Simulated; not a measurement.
# HoTeI: one candidate of a structure search, part 2 of 2

Where does this trial cell of HoTeI go when cell and atoms are let free?

DFT PBE, scalar-relativistic, plane waves, PAW; 4f electrons in the core of a trivalent norm-conserving potential.

**4. Coarse relaxation, continued**

The end of the coarse run is made exact in the group found at a tolerance of 0.06 Å and reduced to its primitive cell.

The input, input.yaml:

```yaml
crystal:
  lattice:
    - [5.5720645896, 0.0, 0.0]
    - [-2.7860322948, 4.8255494861, 0.0]
    - [0.0, 0.0, 3.4268548033]
  atoms:
    - { symbol: Ho, position: [0.6666666667, 0.3333333333, 0.0] }
    - { symbol: Te, position: [0.0, 0.0, 0.5] }
    - { symbol: I, position: [0.3333333333, 0.6666666667, 0.5] }
basis:
  ecutwfc: 690
kpoints:
  mp_grid: { grid: [6, 6, 6] }
hamiltonian:
  xc: pbe
  pseudopotentials:
    kind: paw
    paw: { Ho: "pseudopotentials/pbe/nc/lanthanide_3plus/Ho.nc.paw" }
scf:
  occupations: { method: gaussian, width: 0.1 }
  lower_state_search: "off"
output:
  forces: true
  stress: true
  eigenvalues: true
relax:
  adjacent_minimum: "off"
  f_tol: 0.04
  max_steps: 70
  cell: { stress_tol: 0.4 }
```

Started as:

```bash
$ dft run input.yaml --threads 1 --pin off --max-ram 2560MiB --backend cpu --events-out ev --progress --plain --runs-dir out
```

The log of the run, cut to the lines that bear on the results:

```text
Warning: RAYON_NUM_THREADS=1 ignored (pool sized by the plan → 1); use --threads N
Ho: read from a norm-conserving record beside PAW files; such a site has no one-centre terms, and under a hybrid no exact exchange with its core (scaled_semilocal), whatever hamiltonian.pseudopotentials.frozen_core_exchange says
[...]
Pseudopotentials: kind: paw
Pseudopotential: Ho, nc, valence charge 11, recommended cutoff 680.284656 eV (normal), <dir>
Pseudopotential: Te, paw, valence charge 16, recommended cutoff 420 eV (normal), Te.paw
Pseudopotential: I, paw, valence charge 17, recommended cutoff 420 eV (normal), I.paw
Functional definition: PBE
[...]
Crystal: 3 atoms, lattice volume = 92.142 Å³
Basis set: ecut = 690 eV, 3765 PW (Γ), exchange–correlation on 96×96×60 points (8 copies of the dense FFT grid, shifted against one another)
[...]
  atom   2  Te    -0.00000000    -0.00000000     0.00000000
  atom   3  I     -0.00000000     0.00000000     0.00000000
[...]
--- Stress (GPa, compression-positive) ---
        0.062533      -0.000000       0.000000
       -0.000000       0.062533       0.000000
        0.000000       0.000000      -0.191522
  P = ⅓ Tr σ = -0.0222 GPa (-0.222 kbar)
--- Band table (eV; the first three rows and the last of 28) ---
[... band rows left out ...]
[...]
--- Relaxed structure (3 steps of the walk, 3 accepted, 1 SCFs on fresh bases) ---
  F+E_penalty+E_count = -15695.07323459 eV   max|allowed force component| = 3.084e-17 eV/Å   (the final SCF, on the basis selected at the relaxed cell)
  cell:  # Å, volume = 93.4391 Å³
    - [5.557444049512787, -1.2671727230116914e-33, 0.0]
    - [-2.7787220247563935, 4.812887726988738, 0.0]
    - [0.0, 0.0, 3.4933955867152653]
  atoms:
    - { symbol: Ho, position: [0.6666666666666667, 0.33333333333333337, 0.0] }
    - { symbol: Te, position: [7.58340797614939e-35, -8.979997795782447e-35, 0.5] }
    - { symbol: I, position: [0.33333333333333337, 0.6666666666666667, 0.5] }
```

It took 66 s on 1 thread of Intel Xeon at 2.70GHz, shared host; peak memory 0.47 GiB.

Relaxation path:

```
step  energy from step 1 (eV/cell)  largest force component (eV/Å)  pressure (GPa)  volume (Å³)
   1                        0.0000                          0.0000            0.71        92.14
   2                       -0.0018                          0.0000           -0.32        94.00
   3                       -0.0149                          0.0000           -0.02        93.44
   4                       -0.0150                          0.0000           -0.02        93.44
```

Step 1 is the start. Step 4 repeats the geometry before it on a plane-wave basis chosen anew for that cell, so its energy need not be comparable with the rows above.

|  | before | after | change |
| --- | --- | --- | --- |
| a (Å) | 5.572 | 5.557 | -0.3 % |
| b (Å) | 5.572 | 5.557 | -0.3 % |
| c (Å) | 3.427 | 3.493 | +1.9 % |
| volume (Å³/atom) | 30.71 | 31.15 | +1.4 % |
| shortest distance (Å) | 3.217 | 3.209 | -0.3 % |
| space group (0.01 Å) | P-6m2 | P-6m2 | same |

The run keeps the 12 symmetry operations of the start, so it could not have lowered the symmetry.

**5. Final relaxation**

The end of the coarse run is made exact in the group found at a tolerance of 0.06 Å and reduced to its primitive cell.

The input, input.yaml:

```yaml
crystal:
  lattice:
    - [5.5574440495, 0.0, 0.0]
    - [-2.7787220248, 4.812887727, 0.0]
    - [0.0, 0.0, 3.4933955867]
  atoms:
    - { symbol: Ho, position: [0.6666666667, 0.3333333333, 0.0] }
    - { symbol: Te, position: [0.0, 0.0, 0.5] }
    - { symbol: I, position: [0.3333333333, 0.6666666667, 0.5] }
basis:
  ecutwfc: 690
kpoints:
  mp_grid: { grid: [12, 12, 14] }
hamiltonian:
  xc: pbe
  pseudopotentials:
    kind: paw
    paw: { Ho: "pseudopotentials/pbe/nc/lanthanide_3plus/Ho.nc.paw" }
scf:
  occupations: { method: gaussian, width: 0.1 }
output:
  forces: true
  stress: true
  eigenvalues: true
relax:
  adjacent_minimum: "off"
  f_tol: 0.01
  max_steps: 80
  cell: { stress_tol: 0.05 }
```

Started as:

```bash
$ dft run input.yaml --threads 1 --pin off --max-ram 2560MiB --backend cpu --events-out ev --progress --plain --runs-dir out
```

The log of the run:

```text
Warning: RAYON_NUM_THREADS=1 ignored (pool sized by the plan → 1); use --threads N
Ho: read from a norm-conserving record beside PAW files; such a site has no one-centre terms, and under a hybrid no exact exchange with its core (scaled_semilocal), whatever hamiltonian.pseudopotentials.frozen_core_exchange says
[... 10 set-up lines as earlier in the session ...]
Crystal: 3 atoms, lattice volume = 93.439 Å³
Basis set: ecut = 690 eV, 3837 PW (Γ), exchange–correlation on 96×96×60 points (8 copies of the dense FFT grid, shifted against one another)
Bands: 27, of which v1, the nominal top of the filled ones, is band 22 counted from 1 (21 counted from 0)
[... 1 set-up line as earlier in the session ...]
Space group: P-6m2 (ITA 187), of the structure as read, at distance tolerance 4.5e-5 Å
k-points: 152 of 2016 (time reversal used)
[... 9 set-up lines as earlier in the session ...]
SCF iter   1: F=—  HF=-15698.706106 eV  |F-HF|=—  |Δ(HF+E_count)|=         —  Δρ=7.25e-2  dr2=1.98e1  ethr=3.10e-3  ⟨swp⟩=6.0  Hψ=19414  notcnv=0
preconditioner: auto → Kerker (q_TF=auto, 2.406 Å⁻¹)  [metal: Δε(μ)=0.007 eV  Ē_g=6.121 eV  σ=0.100 eV  W_gap=0.04  n_scr=26 (ndim 8)  ℏωp=15.4 eV  f_vac=0.000  D(μ)=2.70/eV (n_scr^D=26)]
SCF iter   2: F=—  HF=-15695.626415 eV  |F-HF|=—  |Δ(HF+E_count)|=    3.08e0  Δρ=2.61e-2  dr2=2.52e0  ethr=3.10e-3  ⟨swp⟩=3.1  Hψ=9869  notcnv=0  defer=61
SCF iter   3: F=—  HF=-15695.102570 eV  |F-HF|=—  |Δ(HF+E_count)|=   5.24e-1  Δρ=8.88e-3  dr2=2.57e-1  ethr=3.10e-3  ⟨swp⟩=3.4  Hψ=6423  notcnv=0  defer=60
SCF iter   4: F=—  HF=-15695.060915 eV  |F-HF|=—  |Δ(HF+E_count)|=   4.17e-2  Δρ=3.82e-3  dr2=2.84e-2  ethr=5.83e-4  ⟨swp⟩=3.2  Hψ=7169  notcnv=0  defer=84
SCF iter   5: F=—  HF=-15695.056157 eV  |F-HF|=—  |Δ(HF+E_count)|=   4.76e-3  Δρ=1.06e-3  dr2=1.89e-3  ethr=6.46e-5  ⟨swp⟩=2.1  Hψ=5974  notcnv=0  defer=80
SCF iter   6: F=—  HF=-15695.056096 eV  |F-HF|=—  |Δ(HF+E_count)|=   6.08e-5  Δρ=3.91e-4  dr2=2.06e-4  ethr=4.30e-6  ⟨swp⟩=2.1  Hψ=6578  notcnv=0  defer=80
SCF iter   7: F=—  HF=-15695.056140 eV  |F-HF|=—  |Δ(HF+E_count)|=   4.43e-5  Δρ=1.45e-4  dr2=2.08e-5  ethr=4.68e-7  ⟨swp⟩=2.9  Hψ=7012  notcnv=0  defer=80
SCF iter   8: F=—  HF=-15695.056181 eV  |F-HF|=—  |Δ(HF+E_count)|=   4.11e-5  Δρ=4.79e-5  dr2=2.63e-6  ethr=4.73e-8  ⟨swp⟩=2.5  Hψ=6595  notcnv=0  defer=80
SCF iter   9: F=-15695.056182 eV  HF=-15695.056182 eV  |F-HF|=2.72e-8  |Δ(HF+E_count)|=   9.05e-7  Δρ=8.32e-6  dr2=8.59e-8  ethr=2.27e-10  ⟨swp⟩=10.3  Hψ=27531  notcnv=0
SCF 1 converged in 9 iterations: F = -15695.056182 eV  dr2 = 8.59e-8
relax step   1: F+E_penalty+E_count = -15695.05618234 eV  Δ(F+E_penalty+E_count) = +0.000e0 eV  max|allowed force component| = 1.079e-17 eV/Å  Δτ_max = 0.0000 Å  P = -0.111 GPa  Ω = 93.439 Å³  (9 SCF iters, dr2 threshold 1.00e-7 eV, accepted)
Crystal: 3 atoms, lattice volume = 92.991 Å³
Basis set: ecut = 690 eV, 3783 PW (Γ), exchange–correlation on 96×96×60 points (8 copies of the dense FFT grid, shifted against one another)
[... 2 set-up lines as earlier in the session ...]
iter 1 solved again at ethr=2.02e-5 eV; its pass at ethr=3.10e-3 eV (dr2=8.88e-3 eV) is discarded
SCF iter   1: F=—  HF=-15695.068613 eV  |F-HF|=—  |Δ(HF+E_count)|=         —  Δρ=2.04e-3  dr2=9.15e-3  ethr=2.02e-5  ⟨swp⟩=2.4  Hψ=24778  notcnv=0
preconditioner: auto → Kerker (q_TF=auto, 2.408 Å⁻¹)  [metal: Δε(μ)=0.011 eV  Ē_g=7.250 eV  σ=0.100 eV  W_gap=0.06  n_scr=26 (ndim 8)  ℏωp=15.4 eV  f_vac=0.000  D(μ)=1.42/eV (n_scr^D=6)]
SCF iter   2: F=—  HF=-15695.067316 eV  |F-HF|=—  |Δ(HF+E_count)|=   1.30e-3  Δρ=1.22e-3  dr2=3.19e-3  ethr=2.02e-5  ⟨swp⟩=1.0  Hψ=4112  notcnv=0
SCF iter   3: F=—  HF=-15695.066615 eV  |F-HF|=—  |Δ(HF+E_count)|=   7.01e-4  Δρ=2.00e-4  dr2=6.63e-5  ethr=7.25e-6  ⟨swp⟩=2.0  Hψ=4915  notcnv=0
SCF iter   4: F=—  HF=-15695.066661 eV  |F-HF|=—  |Δ(HF+E_count)|=   4.59e-5  Δρ=6.14e-5  dr2=5.89e-6  ethr=1.51e-7  ⟨swp⟩=2.6  Hψ=7474  notcnv=0
SCF iter   5: F=—  HF=-15695.066661 eV  |F-HF|=—  |Δ(HF+E_count)|=   1.51e-7  Δρ=1.96e-5  dr2=5.22e-7  ethr=1.34e-8  ⟨swp⟩=2.1  Hψ=5531  notcnv=0
SCF iter   6: F=-15695.066661 eV  HF=-15695.066661 eV  |F-HF|=4.98e-9  |Δ(HF+E_count)|=   1.87e-7  Δρ=6.18e-6  dr2=4.07e-8  ethr=6.82e-10  ⟨swp⟩=7.4  Hψ=20800  notcnv=0
SCF 2 converged in 6 iterations: F = -15695.066661 eV  dr2 = 4.07e-8
relax step   2: F+E_penalty+E_count = -15695.06666133 eV  Δ(F+E_penalty+E_count) = -1.048e-2 eV  max|allowed force component| = 6.185e-17 eV/Å  Δτ_max = 0.0000 Å  P = +0.160 GPa  Ω = 92.991 Å³  energy of the carried Pulay correction = +1.003e-5 eV  (6 SCF iters, dr2 threshold 3.00e-7 eV, accepted)
Crystal: 3 atoms, lattice volume = 93.297 Å³
Basis set: ecut = 690 eV, 3777 PW (Γ), exchange–correlation on 96×96×60 points (8 copies of the dense FFT grid, shifted against one another)
iter 1 solved again at ethr=2.89e-6 eV; its pass at ethr=3.10e-3 eV (dr2=1.27e-3 eV) is discarded
SCF iter   1: F=—  HF=-15695.068338 eV  |F-HF|=—  |Δ(HF+E_count)|=         —  Δρ=6.85e-4  dr2=1.29e-3  ethr=2.89e-6  ⟨swp⟩=2.6  Hψ=23958  notcnv=0
preconditioner: auto → Kerker (q_TF=auto, 2.407 Å⁻¹)  [metal: Δε(μ)=0.025 eV  Ē_g=7.262 eV  σ=0.100 eV  W_gap=0.14  n_scr=26 (ndim 8)  ℏωp=15.4 eV  f_vac=0.000  D(μ)=1.66/eV (n_scr^D=6)]
SCF iter   2: F=—  HF=-15695.068157 eV  |F-HF|=—  |Δ(HF+E_count)|=   1.81e-4  Δρ=3.73e-4  dr2=3.66e-4  ethr=2.89e-6  ⟨swp⟩=1.2  Hψ=4182  notcnv=0
SCF iter   3: F=—  HF=-15695.068082 eV  |F-HF|=—  |Δ(HF+E_count)|=   7.52e-5  Δρ=7.45e-5  dr2=1.03e-5  ethr=8.32e-7  ⟨swp⟩=2.0  Hψ=5208  notcnv=0
SCF iter   4: F=—  HF=-15695.068122 eV  |F-HF|=—  |Δ(HF+E_count)|=   4.03e-5  Δρ=2.10e-5  dr2=6.36e-7  ethr=2.33e-8  ⟨swp⟩=2.2  Hψ=6883  notcnv=0
SCF iter   5: F=-15695.068122 eV  HF=-15695.068122 eV  |F-HF|=2.84e-10  |Δ(HF+E_count)|=   1.39e-8  Δρ=7.81e-6  dr2=1.05e-7  ethr=6.82e-10  ⟨swp⟩=7.6  Hψ=21021  notcnv=0
SCF 3 converged in 5 iterations: F = -15695.068122 eV  dr2 = 1.05e-7
relax step   3: F+E_penalty+E_count = -15695.06812234 eV  Δ(F+E_penalty+E_count) = -1.461e-3 eV  max|allowed force component| = 3.180e-17 eV/Å  Δτ_max = 0.0000 Å  P = -0.012 GPa  Ω = 93.297 Å³  energy of the carried Pulay correction = +4.654e-6 eV  (5 SCF iters, dr2 threshold 3.00e-7 eV, accepted)
Crystal: 3 atoms, lattice volume = 93.314 Å³
Basis set: ecut = 690 eV, 3801 PW (Γ), exchange–correlation on 96×96×60 points (8 copies of the dense FFT grid, shifted against one another)
iter 1 solved again at ethr=2.70e-8 eV; its pass at ethr=3.10e-3 eV (dr2=1.19e-5 eV) is discarded
SCF iter   1: F=—  HF=-15695.068176 eV  |F-HF|=—  |Δ(HF+E_count)|=         —  Δρ=9.13e-5  dr2=1.17e-5  ethr=2.70e-8  ⟨swp⟩=3.8  Hψ=23917  notcnv=0
preconditioner: auto → Kerker (q_TF=auto, 2.407 Å⁻¹)  [metal: Δε(μ)=0.027 eV  Ē_g=7.252 eV  σ=0.100 eV  W_gap=0.15  n_scr=26 (ndim 8)  ℏωp=15.4 eV  f_vac=0.000  D(μ)=1.62/eV (n_scr^D=6)]
SCF iter   2: F=—  HF=-15695.068177 eV  |F-HF|=—  |Δ(HF+E_count)|=   2.32e-7  Δρ=5.79e-5  dr2=5.09e-6  ethr=2.67e-8  ⟨swp⟩=1.0  Hψ=4106  notcnv=0
SCF iter   3: F=—  HF=-15695.068175 eV  |F-HF|=—  |Δ(HF+E_count)|=   1.20e-6  Δρ=8.36e-6  dr2=4.99e-8  ethr=1.16e-8  ⟨swp⟩=2.0  Hψ=5649  notcnv=0
SCF iter   4: F=-15695.068175 eV  HF=-15695.068175 eV  |F-HF|=2.26e-9  |Δ(HF+E_count)|=   1.39e-8  Δρ=2.17e-6  dr2=8.29e-9  ethr=1.07e-10  ⟨swp⟩=7.0  Hψ=19535  notcnv=0
SCF 4 converged in 4 iterations: F = -15695.068175 eV  dr2 = 8.29e-9
relax step   4: F+E_penalty+E_count = -15695.06817532 eV  Δ(F+E_penalty+E_count) = -5.298e-5 eV  max|allowed force component| = 5.050e-17 eV/Å  Δτ_max = 0.0000 Å  P = -0.015 GPa  Ω = 93.314 Å³  energy of the carried Pulay correction = +4.607e-6 eV  (4 SCF iters, dr2 threshold 4.69e-8 eV, accepted)
[... 1 set-up line as earlier in the session ...]
iter 1 solved again at ethr=7.82e-8 eV; its pass at ethr=3.10e-3 eV (dr2=3.44e-5 eV) is discarded
SCF iter   1: F=—  HF=-15695.068091 eV  |F-HF|=—  |Δ(HF+E_count)|=         —  Δρ=5.81e-5  dr2=5.21e-8  ethr=7.82e-8  ⟨swp⟩=4.5  Hψ=33321  notcnv=0
preconditioner: auto → Kerker (q_TF=auto, 2.407 Å⁻¹)  [metal: Δε(μ)=0.028 eV  Ē_g=7.251 eV  σ=0.100 eV  W_gap=0.16  n_scr=26 (ndim 8)  ℏωp=15.4 eV  f_vac=0.000  D(μ)=1.62/eV (n_scr^D=6)]
SCF iter   2: F=—  HF=-15695.068167 eV  |F-HF|=—  |Δ(HF+E_count)|=   7.57e-5  Δρ=2.93e-5  dr2=1.50e-8  ethr=1.18e-10  ⟨swp⟩=3.5  Hψ=8722  notcnv=0
SCF iter   3: F=—  HF=-15695.068178 eV  |F-HF|=—  |Δ(HF+E_count)|=   1.10e-5  Δρ=1.15e-6  dr2=1.08e-9  ethr=3.41e-11  ⟨swp⟩=2.5  Hψ=6959  notcnv=0
SCF iter   4: F=—  HF=-15695.068178 eV  |F-HF|=—  |Δ(HF+E_count)|=   2.59e-9  Δρ=7.35e-7  dr2=4.00e-10  ethr=2.45e-12  ⟨swp⟩=1.8  Hψ=5243  notcnv=0
SCF iter   5: F=-15695.068178 eV  HF=-15695.068178 eV  |F-HF|=2.00e-11  |Δ(HF+E_count)|=   3.90e-9  Δρ=1.78e-7  dr2=1.76e-11  ethr=1.00e-12  ⟨swp⟩=7.8  Hψ=27700  notcnv=0
SCF 5 converged in 5 iterations: F = -15695.068178 eV  dr2 = 1.76e-11
relax step   5: F+E_penalty+E_count = -15695.06817798 eV  Δ(F+E_penalty+E_count) = -2.655e-6 eV  max|allowed force component| = 5.879e-17 eV/Å  Δτ_max = 0.0000 Å  P = -0.015 GPa  Ω = 93.314 Å³  stress off target by 1.92e-2 GPa  SCF on the basis re-selected at this cell (its energy is not comparable with the rows above)  (5 SCF iters)
basis re-selected at this cell: Δ(F+E_penalty+E_count) = -2.655e-6 eV, ΔP = +0.000 GPa vs the last step (what re-selecting the basis moved, of the pressure what is left beyond the Pulay correction that the steps carried, after the strain that the cell walked since its last selection, with what the two solves' SCF thresholds leave and, on support functions, any second-order correction that the steps lacked; it is no measure of the basis error at this ecutwfc). This SCF's stress stands 1.92e-2 GPa from its target on what of the cell is left free (relax.cell.stress_tol is 5.00e-2 GPa) and its largest allowed force component is 5.88e-17 eV/Å (relax.f_tol is 1.00e-2 eV/Å): within both
SCF converged after 5 iterations
Free energy (F): -15695.068178 eV
Harris-Foulkes:  -15695.068178 eV  (|F-HF|=2.00e-11)
Internal energy: -15695.060053 eV  (E = F + TS)
E sigma→0 (E₀):  -15695.064116 eV
Entropy (-TS):   -0.008125 eV (-2.708 meV/atom)
Fermi energy:    10.705589 eV
--- Per-component energies (eV) ---
  E_band       = -699.290036
  E_kinetic    = 662.930920
  E_local      = -3502.558101  (includes V_loc(G=0)·N_el)
  E_nonlocal   = -387.962402
  E_hartree    = 1879.475563
  E_xc         = -554.037639
  E_vxc        = -436.821543  (∫ρ·V_xc dr)
  E_paw        = -9477.064232  (= ΣΔE_a)
  E_vpaw       = -793.829982  (= ΣTr[D̂ρ^β])
  E_aug_tail   = 0.000026  (compensation charges beyond the density's cutoff)
  E_ewald      = -4315.844189
  E_smearing   = -0.008125  (= −TS)
  E_closure    = -0.000000  (closes the sum)
  Σ components = -15695.068178   (vs F -15695.068178, Δ=0.00e0)
--- Forces (eV/Å), atoms counted from 1 ---
  atom   1  Ho     0.00000000     0.00000000    -0.00000000
  atom   2  Te    -0.00000000     0.00000000     0.00000000
  atom   3  I      0.00000000    -0.00000000    -0.00000000
  max |Σ_I F_I| component: 4.57e-17 eV/Å
--- Stress (GPa, compression-positive) ---
       -0.019184      -0.000000      -0.000000
       -0.000000      -0.019184       0.000000
        0.000000       0.000000      -0.006580
  P = ⅓ Tr σ = -0.0150 GPa (-0.150 kbar)
--- Band table (eV; the first three rows and the last of 152) ---
  k-point 0: bands = ["-40.0135", "-35.2237", "-35.2237", "-35.1636", "-35.1636", "-35.1520", "-26.3668", "-26.3446", "-26.3446", "-26.3234", "-26.3234", "-14.7976", "-14.7976", "-14.3744", "-3.7639", "-0.4380", "5.3017", "5.3017", "8.3859", "8.3859", "9.0089", "9.5663", "11.9322", "12.2384", "13.5083", "13.5083", "13.7913"]
  k-point 1: bands = ["-40.0125", "-35.2237", "-35.2237", "-35.1637", "-35.1637", "-35.1514", "-26.3655", "-26.3449", "-26.3449", "-26.3233", "-26.3233", "-14.7955", "-14.7955", "-14.3946", "-3.7239", "-0.3938", "5.3478", "5.3478", "8.3933", "8.3933", "9.0583", "9.1581", "11.6746", "12.4204", "13.4276", "13.4276", "13.7186"]
  k-point 2: bands = ["-40.0096", "-35.2236", "-35.2236", "-35.1641", "-35.1641", "-35.1498", "-26.3619", "-26.3458", "-26.3458", "-26.3233", "-26.3233", "-14.7897", "-14.7897", "-14.4510", "-3.6078", "-0.2646", "5.4824", "5.4824", "8.0325", "8.4109", "8.4109", "9.5934", "10.8048", "12.8879", "13.1851", "13.1851", "13.5531"]
  k-point 151: bands = ["-39.9927", "-35.2235", "-35.2235", "-35.1663", "-35.1663", "-35.1402", "-26.3513", "-26.3513", "-26.3406", "-26.3228", "-26.3227", "-14.7666", "-14.7567", "-14.7566", "-2.5109", "-0.0242", "5.2026", "5.7634", "6.1680", "7.6543", "8.4887", "10.4024", "11.7543", "12.3228", "12.6616", "12.6687", "12.8825"]
--- Relaxed structure (4 steps of the walk, 4 accepted, 1 SCFs on fresh bases) ---
  F+E_penalty+E_count = -15695.06817798 eV   max|allowed force component| = 5.879e-17 eV/Å   (the final SCF, on the basis selected at the relaxed cell)
  cell:  # Å, volume = 93.3139 Å³
    - [5.5981142728122455, 2.9078929642420236e-11, -8.719195450308905e-19]
    - [-2.7990571364313053, 4.848109173529115, 4.359597725193681e-19]
    - [-5.480864698647504e-19, 3.892016698695374e-34, 3.4382100406487135]
  atoms:
    - { symbol: Ho, position: [0.6666666666666666, 0.33333333333333337, 7.222237291452134e-35] }
    - { symbol: Te, position: [-3.009265538105056e-35, 3.0567853828316313e-35, 0.5] }
    - { symbol: I, position: [0.33333333333333326, 0.6666666666666667, 0.5] }
```

Wall time 6 min (1 thread of Intel Xeon at 2.70GHz, shared host); peak memory 0.89 GiB.

Step by step:

```csv
step,E - E(step 1) (eV/cell),largest force component (eV/Å),pressure (GPa),volume (Å³)
1,0.0000,0.0000,-0.11,93.44
2,-0.0105,0.0000,0.16,92.99
3,-0.0119,0.0000,-0.01,93.30
4,-0.0120,0.0000,-0.01,93.31
5,-0.0120,0.0000,-0.01,93.31
```

Step 1 is the start. Step 5 repeats the geometry before it on a plane-wave basis chosen anew for that cell, so its energy need not be comparable with the rows above.

|  | before | after | change |
| --- | --- | --- | --- |
| a (Å) | 5.557 | 5.598 | +0.7 % |
| b (Å) | 5.557 | 5.598 | +0.7 % |
| c (Å) | 3.493 | 3.438 | -1.6 % |
| volume (Å³/atom) | 31.15 | 31.10 | -0.1 % |
| shortest distance (Å) | 3.209 | 3.232 | +0.7 % |
| space group (0.01 Å) | P-6m2 | P-6m2 | same |

The run keeps the 12 symmetry operations of the start, so it could not have lowered the symmetry.

**6. Summary of results**

The summary covers parts 1 to 2. Changes of volume or cell count from the first structure of part 1.

```
                              quantity                                                                       value
symmetry at the end (tolerance 0.05 Å)                                                 space group P-6m2 (No. 187)
                     conventional cell  a = 5.598 Å, b = 5.598 Å, c = 3.438 Å, α = 90.00°, β = 90.00°, γ = 120.00°
                                volume                                                               31.10 Å³/atom
              energy over the elements                                                               -0.27 eV/atom
                       gap on the mesh                                                                none (metal)
```

What this shows: The space group P-6m2 (No. 187) is kept, and the volume per atom shrinks by 10.3 % from the first guess. It lies below the elements, which doesn't yet make it stable: competing phases were not computed in this session. No finished test with a distortion of lower symmetry is shown, so the end may be a saddle point. Spin-orbit coupling is left out for Ho, I, Te. The lanthanide's 4f electrons sit in the core of its potential, so it is trivalent by construction and shows no f bands or moments.

